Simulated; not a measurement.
# CHAlClNO: single points with varied inputs, part 2 of 2

Gaussian basis; the settings change from run to run.

## 7. B2GP-PLYP/x2c-TZVPPall

Options: charge +1, multiplicity 2, atoms shaken by 0.08 Å.

Input file in.yaml:

```yaml
crystal:
  periodic: [false, false, false]
  atoms:
    - {symbol: N, position_ang: [0.701966, -0.105274, 1.666524]}
    - {symbol: C, position_ang: [0.426850, -0.019242, 0.441558]}
    - {symbol: O, position_ang: [-0.286575, -0.884246, -0.258736]}
    - {symbol: Al, position_ang: [-0.311891, 0.611235, -1.138458]}
    - {symbol: Cl, position_ang: [-0.966603, 1.349507, -2.885536]}
    - {symbol: H, position_ang: [0.629724, -0.822965, 2.078168]}
basis:
  gaussian: {orbitals: x2c-TZVPPall}
total_charge: 1
magnetization: {spin_polarized: true, initial_magnetization: 1}
hamiltonian: {xc: {name: B2GP-PLYP}}
output: {forces: true}
```

Command:

```sh
$ dft run in.yaml --threads 2 --pin off --events-out ev --progress --plain --max-ram 4352MiB
```

Output:

```text
Functional definition: B2GP-PLYP
  name "B2GP-PLYP"
  cite "Karton, Tarnopolsky, Lamère, Schatz & Martin, J. Phys. Chem. A 112, 12868 (2008) doi:10.1021/jp801805p"
  cite "Becke, Phys. Rev. A 38, 3098 (1988) doi:10.1103/PhysRevA.38.3098"
  cite "Lee, Yang & Parr, Phys. Rev. B 37, 785 (1988) doi:10.1103/PhysRevB.37.785"
  parameter a = 0.65
  parameter c = 0.36
  exchange = (1 - a)*b88_x + a*exact_x
  correlation = (1 - c)*lyp_c + c*(mp2_os + mp2_ss)
1176 factors; integrals over basis functions are off by at most 1.0e-3 eV
mean field evaluation 1: about -23717.1778 eV, gradient 5.6e1 eV
mean field evaluation 2: about -23717.4135 eV, gradient 5.5e1 eV
mean field evaluation 4: about -23729.3320 eV, gradient 1.7e1 eV
mean field evaluation 8: about -23733.3881 eV, gradient 2.4e0 eV
mean field evaluation 16: about -23733.7393 eV, gradient 1.6e-1 eV
mean field evaluation 32: about -23733.7424 eV, gradient 3.5e-3 eV
mean field evaluation 64: about -23701.3309 eV, gradient 4.2e1 eV
mean field evaluation 96: about -23723.2719 eV, gradient 1.0e1 eV
mean field -23733.74239631 eV, -872.1989457560 hartree, gradient 8.5e-6 eV, S^2 0.778245; 4 other end points of the search recorded, 0 dependent functions left out
13 core orbitals not correlated: weight in the atoms' cores, before any rotation towards them, 1.000 or more for the frozen orbitals, at most 0.000 for the correlated occupied ones
reference -23733.74250864 eV, -872.1989498841 hartree; 13, 12 occupied and 165, 166 virtual orbitals, 1176 factors
second order -24.60769529 eV of doubles, -0.00000000 eV of singles
the calculation of the forces begins
Total energy: -23742.60127895 eV, -872.5245036881 hartree
Relativity: scalar
Atom 0 at     0.701966    -0.105274     1.666524 Å, force    -0.323820    12.104479   -10.231694 eV/Å
Atom 1 at     0.426850    -0.019242     0.441558 Å, force     1.554673     0.934130     3.625840 eV/Å
Atom 2 at    -0.286575    -0.884246    -0.258736 Å, force    -0.972504    -0.829298    -0.499808 eV/Å
Atom 3 at    -0.311891     0.611235    -1.138458 Å, force    -0.256563     0.388679    -1.687157 eV/Å
Atom 4 at    -0.966603     1.349507    -2.885536 Å, force     0.032271     0.187916     0.028339 eV/Å
Atom 5 at     0.629724    -0.822965     2.078168 Å, force    -0.034056   -12.785905     8.764479 eV/Å
Dipole moment:     0.271713    -0.006801     0.598785 e Å
```

It took 25 s on 2 threads of Intel Xeon 6975P-C, shared host; peak memory 0.99 GiB.

Largest force 15.853 eV/Å, ⟨S²⟩ 0.778.

## 8. LC-wPBE/def2-TZVP

Options: unrestricted orbitals.

Input file in.yaml:

```yaml
crystal:
  periodic: [false, false, false]
  atoms:
    - {symbol: N, position_ang: [0.772053, -0.040123, 1.674227]}
    - {symbol: C, position_ang: [0.272422, 0.041355, 0.545221]}
    - {symbol: O, position_ang: [-0.326230, -0.947637, -0.272667]}
    - {symbol: Al, position_ang: [-0.379733, 0.550484, -1.126915]}
    - {symbol: Cl, position_ang: [-1.031333, 1.318732, -2.925511]}
    - {symbol: H, position_ang: [0.735020, -0.986911, 2.059345]}
basis:
  gaussian: {orbitals: def2-TZVP}
magnetization: {spin_polarized: true, initial_magnetization: 0}
hamiltonian: {xc: {name: LC-wPBE}}
```

The command is unchanged.

Output:

```text
Functional definition: LC-wPBE
  name "LC-wPBE"
  cite "Vydrov & Scuseria, J. Chem. Phys. 125, 234109 (2006) doi:10.1063/1.2409292"
  cite "Heyd & Scuseria, J. Chem. Phys. 120, 7274 (2004) doi:10.1063/1.1668634"
  cite "Ernzerhof & Perdew, J. Chem. Phys. 109, 3313 (1998) doi:10.1063/1.476928"
  cite "Perdew, Burke & Ernzerhof, Phys. Rev. Lett. 77, 3865 (1996) doi:10.1103/PhysRevLett.77.3865"
  parent pbe
  parameter omega = 0.4/bohr
  exchange = pbe_x_sr(omega) + exact_x_lr(omega)
  correlation = pbe_c
1045 factors; their error is unknown
304 factors; integrals over basis functions are off by at most 4.0e-5 eV
mean field evaluation 1: about -23697.5701 eV, gradient 4.3e1 eV
mean field evaluation 2: about -23696.3426 eV, gradient 4.9e1 eV
mean field evaluation 4: about -23704.3517 eV, gradient 2.8e0 eV
mean field evaluation 8: about -23704.3924 eV, gradient 9.6e-2 eV
mean field evaluation 16: about -23704.3773 eV, gradient 1.5e-4 eV
mean field -23704.37730592 eV, -871.1197985887 hartree, gradient 7.5e-5 eV, S^2 0.000000; 0 other end points of the search recorded, 0 dependent functions left out
reference -23704.37730593 eV, -871.1197985889 hartree; 26, 26 occupied and 147, 147 virtual orbitals, 1045 factors
Total energy: -23704.37730593 eV, -871.1197985889 hartree
```

Wall time 2.7 s (2 threads of Intel Xeon 6975P-C, shared host).

⟨S²⟩ 0.000.

## 9. BLYP/def2-SVPD

This run has multiplicity 3, density fitting with def2-universal-jkfit.

in.yaml, as its differences from that of step 8:

```diff
@@ -10,4 +10,5 @@
 basis:
-  gaussian: {orbitals: def2-TZVP}
-magnetization: {spin_polarized: true, initial_magnetization: 0}
-hamiltonian: {xc: {name: LC-wPBE}}
+  gaussian: {orbitals: def2-SVPD, fitting: {mean_field: def2-universal-jkfit}}
+magnetization: {spin_polarized: true, initial_magnetization: 2}
+hamiltonian: {xc: {name: BLYP}}
+output: {forces: true}
```

Same command.

Output:

```text
Functional definition: BLYP
  name "BLYP"
  cite "Becke, Phys. Rev. A 38, 3098 (1988) doi:10.1103/PhysRevA.38.3098"
  cite "Lee, Yang & Parr, Phys. Rev. B 37, 785 (1988) doi:10.1103/PhysRevB.37.785"
  parameter beta = 0.0042
  parameter a = 0.04918
  parameter b = 0.132
  parameter c = 0.2533
  parameter d = 0.349
  exchange = b88_x(beta = beta)
  correlation = lyp_c(a = a, b = b, c = c, d = d)
503 factors; integrals over basis functions are off by at most 1.9e-1 eV
mean field evaluation 1: about -23666.9450 eV, gradient 6.6e1 eV
mean field evaluation 2: about -22776.7846 eV, gradient 2.8e2 eV
mean field evaluation 4: about -23688.1281 eV, gradient 4.3e1 eV
mean field evaluation 8: about -23697.6834 eV, gradient 2.6e0 eV
mean field evaluation 16: about -23697.7111 eV, gradient 4.6e-3 eV
mean field evaluation 32: about -23695.4836 eV, gradient 1.0e1 eV
mean field evaluation 64: about -23697.0906 eV, gradient 3.7e0 eV
mean field -23697.71111068 eV, -870.8748204318 hartree, gradient 1.3e-5 eV, S^2 2.003800; 6 other end points of the search recorded, 0 dependent functions left out
the calculation of the forces begins
reference -23697.71143683 eV, -870.8748324176 hartree; 27, 25 occupied and 95, 97 virtual orbitals, 503 factors
Total energy: -23697.71143683 eV, -870.8748324176 hartree
Atom 0 at     0.772053    -0.040123     1.674227 Å, force    -0.133789     0.332666    -0.455073 eV/Å
Atom 1 at     0.272422     0.041355     0.545221 Å, force     0.858249    -3.408603     3.549808 eV/Å
Atom 2 at    -0.326230    -0.947637    -0.272667 Å, force     0.662291    -0.037668     1.462559 eV/Å
Atom 3 at    -0.379733     0.550484    -1.126915 Å, force    -0.882388     2.881785    -3.343384 eV/Å
Atom 4 at    -1.031333     1.318732    -2.925511 Å, force    -0.838979     0.524100    -2.086417 eV/Å
Atom 5 at     0.735020    -0.986911     2.059345 Å, force     0.334617    -0.292280     0.872507 eV/Å
Dipole moment:     0.124460    -0.380375     0.458671 e Å
```

Run time: 7 s. Hardware: 2 threads of Intel Xeon 6975P-C, shared host.

Largest force 4.996 eV/Å, dipole 2.92 D, ⟨S²⟩ 2.004.

## 10. revPBE0/x2c-TZVPPall

Options: charge +1, multiplicity 2.

in.yaml, as its differences from that of step 9:

```diff
@@ -10,5 +10,6 @@
 basis:
-  gaussian: {orbitals: def2-SVPD, fitting: {mean_field: def2-universal-jkfit}}
-magnetization: {spin_polarized: true, initial_magnetization: 2}
-hamiltonian: {xc: {name: BLYP}}
+  gaussian: {orbitals: x2c-TZVPPall}
+total_charge: 1
+magnetization: {spin_polarized: true, initial_magnetization: 1}
+hamiltonian: {xc: {name: revPBE0}}
 output: {forces: true}
```

Launched as before.

Output:

```text
Functional definition: revPBE0
  name "revPBE0"
  cite "Zhang & Yang, Phys. Rev. Lett. 80, 890 (1998) doi:10.1103/PhysRevLett.80.890"
  cite "Adamo & Barone, J. Chem. Phys. 110, 6158 (1999) doi:10.1063/1.478522"
  cite "Perdew, Burke & Ernzerhof, Phys. Rev. Lett. 77, 3865 (1996) doi:10.1103/PhysRevLett.77.3865"
  parameter a = 0.25
  parameter kappa = 1.245
  parameter beta = 0.06672455060314922
  exchange = (1 - a)*pbe_x(kappa = kappa, mu = beta*pi^2/3) + a*exact_x
  correlation = pbe_c(beta = beta)
1135 factors; their error is unknown
mean field evaluation 1: about -23729.8302 eV, gradient 6.5e1 eV
mean field evaluation 2: about -23488.8341 eV, gradient 1.9e2 eV
mean field evaluation 4: about -23749.4494 eV, gradient 2.1e1 eV
mean field evaluation 8: about -23751.5607 eV, gradient 6.2e-1 eV
mean field evaluation 16: about -23751.6263 eV, gradient 1.2e-2 eV
mean field evaluation 32: about -23751.6104 eV, gradient 1.5e0 eV
mean field -23751.62627060 eV, -872.8561660139 hartree, gradient 4.3e-5 eV, S^2 0.757306; 4 other end points of the search recorded, 0 dependent functions left out
the calculation of the forces begins
reference -23751.62630624 eV, -872.8561673236 hartree; 26, 25 occupied and 165, 166 virtual orbitals, 1135 factors
Total energy: -23751.62630624 eV, -872.8561673236 hartree
Relativity: scalar
Atom 0 at     0.772053    -0.040123     1.674227 Å, force    -1.447757     0.030500    -3.169429 eV/Å
Atom 1 at     0.272422     0.041355     0.545221 Å, force     1.459881    -2.206367     4.267299 eV/Å
Atom 2 at    -0.326230    -0.947637    -0.272667 Å, force     0.420267     1.387549     0.233503 eV/Å
Atom 3 at    -0.379733     0.550484    -1.126915 Å, force    -1.333378     0.743316    -3.272420 eV/Å
Atom 4 at    -1.031333     1.318732    -2.925511 Å, force     0.402883    -0.172825     0.963282 eV/Å
Atom 5 at     0.735020    -0.986911     2.059345 Å, force     0.498104     0.217827     0.977766 eV/Å
Dipole moment:     0.202381    -0.070043     0.475523 e Å
```

Wall time 6.5 s (2 threads of Intel Xeon 6975P-C, shared host); peak memory 0.57 GiB.

Largest force 5.021 eV/Å, ⟨S²⟩ 0.757.

## 11. All runs side by side

```csv
level,charge,multiplicity,geometry,functions,energy (eV),time
B3LYP5/cc-pVTZ-DK,0,1,relaxed,172,-23762.121,2.4 s
revPBE/cc-pVTZ,0,1,shaken,172,-23707.036,1.1 s
HSE06/def2-mTZVPP,0,1,relaxed,121,-23699.892,1.4 s
CCSD(T)/cc-pVTZ-DK,0,1,relaxed,172,-23732.415,35 s
wB97X-V/STO-3G,0,1,relaxed,34,-23429.964,1.4 s
B2GP-PLYP/x2c-TZVPPall,1,2,shaken,191,-23742.601,25 s
LC-wPBE/def2-TZVP,0,1,relaxed,173,-23704.377,2.7 s
BLYP/def2-SVPD,0,3,relaxed,122,-23697.711,7 s
revPBE0/x2c-TZVPPall,1,2,relaxed,191,-23751.626,6.5 s
```

## 12. Results

This closing draws on all 2 parts.

| quantity | value |
| --- | --- |
| runs | 9 |
| quickest | revPBE/cc-pVTZ, 1.1 s |
| slowest | CCSD(T)/cc-pVTZ-DK, 35 s |
| spread of total energies, same state and geometry | 332.2 eV |
| dipole, same state and geometry | 1.06 to 2.29 D |

What this shows: Run time spans a factor of 31, from revPBE/cc-pVTZ to CCSD(T)/cc-pVTZ-DK. The jobs differ in tasks and options as well as level. The totals spread over 332 eV; they can't be compared across methods or bases. Some of these runs are scalar-relativistic and others not, which shifts the totals of all-electron atoms past neon by eV; core potentials, where a basis has them, take the core out of the total altogether. At that geometry and state the dipole changes by 117 % between the lowest and highest value.
